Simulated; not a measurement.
SnAs under changes of volume

One of the cells (22.918 Å³/atom); the others are scaled copies at fixed shape and fractional positions:

```
Sn As
1.0
     0.00000    2.84050    2.84050
     2.84050    0.00000    2.84050
     2.84050    2.84050    0.00000
Sn As
1 1
Direct
  0.00000 0.00000 0.00000
  0.50000 0.50000 0.50000
```

| Quantity | Value |
| --- | --- |
| Program | unnamed code |
| Functional | rPW86-PBE |
| Dispersion | rVV10 |
| Potentials or basis | built-in PAW |
| Cutoff | 420 eV (not typed: the program's choice for these potentials) |
| k mesh | 8 × 8 × 8 |
| Occupations | fermi-dirac, width 0.05 eV |
| Spin | no spin polarisation |

| volume (Å³/atom) | energy over the lowest point (meV/atom) | pressure (GPa) |
| --- | --- | --- |
| 21.543 | 136.94 | 14.0 |
| 22.002 | 100.35 | 11.7 |
| 22.460 | 69.99 | 9.6 |
| 22.918 | ? | ? |
| 23.377 | 25.54 | 6.0 |
| 23.835 | 10.61 | 4.4 |
| 24.294 | 0.00 | 3.0 |

**Question.** What does the run at 22.918 Å³/atom give?

**Answer.** Energy over the lowest point 45.21 meV/atom; pressure 7.7 GPa.

Worked out: A Birch-Murnaghan fit of order 3 (a polynomial in V^(-2/3)) to the other rows has no minimum within the range. It gives 45.21 meV/atom at 22.918 Å³/atom, against the run's 45.21, and -dE/dV = 7.7 GPa, against 7.7.

Energies are extrapolated to zero smearing.

Time and hardware: 7 timed runs behind this (inputs of 2 atoms) took 1.4 to 1.9 s of wall time each (median 1.5 s), on 2 threads of Arm Neoverse V1. Launch command: `dft run input.yaml --threads 2 --pin off --max-ram 5120MiB --backend cpu --events-out ev --progress --plain --runs-dir out`. The hosts were shared, and the program was a development build.
